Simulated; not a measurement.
# GaAs+ (quartet): trial inputs and their diagnosis at distance Ga1–As2 = 4.949 Å

2 inputs are run for GaAs+ (quartet) as typed; the log has to tell whether the result can be used and what must change.

The runs use an electronic-structure code, Gaussian basis; the settings change from run to run.

15 further runs of the same task are left out: 2 for a known fault of the program, 11 that didn't finish, 2 set aside as unsound or not needed.

## (1) The system

The geometry derives from a PBE0/def2-TZVP stationary point (not a proven minimum). One bond is set to the value named and the two fragments are kept rigid. No spin-orbit coupling is included. The filled d shell of Ga, As may be among the frozen orbitals whatever the setting's name suggests; the logs give the count.

2 atoms, charge 1, spin multiplicity 4.

Atoms are counted from 1 here; the program's logs count them from 0.

No contacts short enough for the rule that draws bonds.

## (2) Attempt 1

in.yaml reads:

```yaml
crystal:
  periodic: [false, false, false]
  atoms:
    - {symbol: Ga, position_ang: [0.000000, 0.000000, 0.000000]}
    - {symbol: As, position_ang: [0.000000, 0.000000, 4.949000]}
basis:
  gaussian: {orbitals: STO-3G}
total_charge: 1
magnetization: {spin_polarized: false, initial_magnetization: 3}
correlation: {method: sc_nevpt2, electrons: outside_noble_gas, diis_vectors: 4}
output: {forces: true}
```

The run is started by

```
$ dft run in.yaml --threads 1 --pin off --events-out ev --progress --plain --max-ram 2393MiB
```

The program printed:

```text
Error: "diis_vectors" apply only to coupled cluster; leave them out
```

It took 0.03 s on 1 thread of Arm Neoverse V1, shared host.

What is wrong: The run was refused. It says: «"diis_vectors" apply only to coupled cluster».

## (3) Attempt 2

in.yaml reads:

```yaml
crystal:
  periodic: [false, false, false]
  atoms:
    - {symbol: Ga, position_ang: [0.000000, 0.000000, 0.000000]}
    - {symbol: As, position_ang: [0.000000, 0.000000, 4.949000]}
basis:
  gaussian: {orbitals: aug-cc-pVTZ}
total_charge: 1
magnetization: {spin_polarized: false, initial_magnetization: 3}
correlation: {method: ccsdtq, electrons: all}
accuracy: high
output: {forces: true}
```

Same command.

The program printed:

```text
Functional definition: HF
  name "HF"
  cite "Fock, Z. Phys. 61, 126 (1930) doi:10.1007/BF01340294"
  parent pbe
  exchange = exact_x
  correlation = 0
1470 factors; integrals over basis functions are off by at most 4.4e-9 eV
mean field evaluation 1: about -113125.5460 eV, gradient 9.0e0 eV
mean field evaluation 2: about -113125.5599 eV, gradient 9.0e0 eV
mean field evaluation 4: about -113125.7886 eV, gradient 6.5e-1 eV
mean field evaluation 8: about -113125.7895 eV, gradient 2.8e-1 eV
mean field evaluation 16: about -113125.7925 eV, gradient 4.6e-7 eV
mean field -113125.79248775 eV, -4157.2961945087 hartree, gradient 2.7e-8 eV, S^2 3.750000; 0 other end points of the search recorded, 0 dependent functions left out
mean field evaluation 32: about -113125.8234 eV, gradient 6.7e-4 eV
reference -113125.79248775 eV, -4157.2961945087 hartree; 33, 30 occupied and 85, 88 virtual orbitals, 1470 factors
```

Wall time 99 s (1 thread of Arm Neoverse V1, shared host).

Diagnosis: The run was cut at its time limit. The job is too large for the time given. Cure: a smaller basis or space, or a lower level; a longer limit helps only where the log shows it near its end.

## (4) How the runs ended

```csv
attempt,level,ended,cause,time
1,'sc_nevpt2'/STO-3G,refused,"diis_vectors" apply only to coupled cluster,0.03 s
2,CCSDTQ on ROHF/aug-cc-pVTZ,cut at its time limit,the job is too large for the time given,99 s
```

1 refused, 1 cut at its time limit.
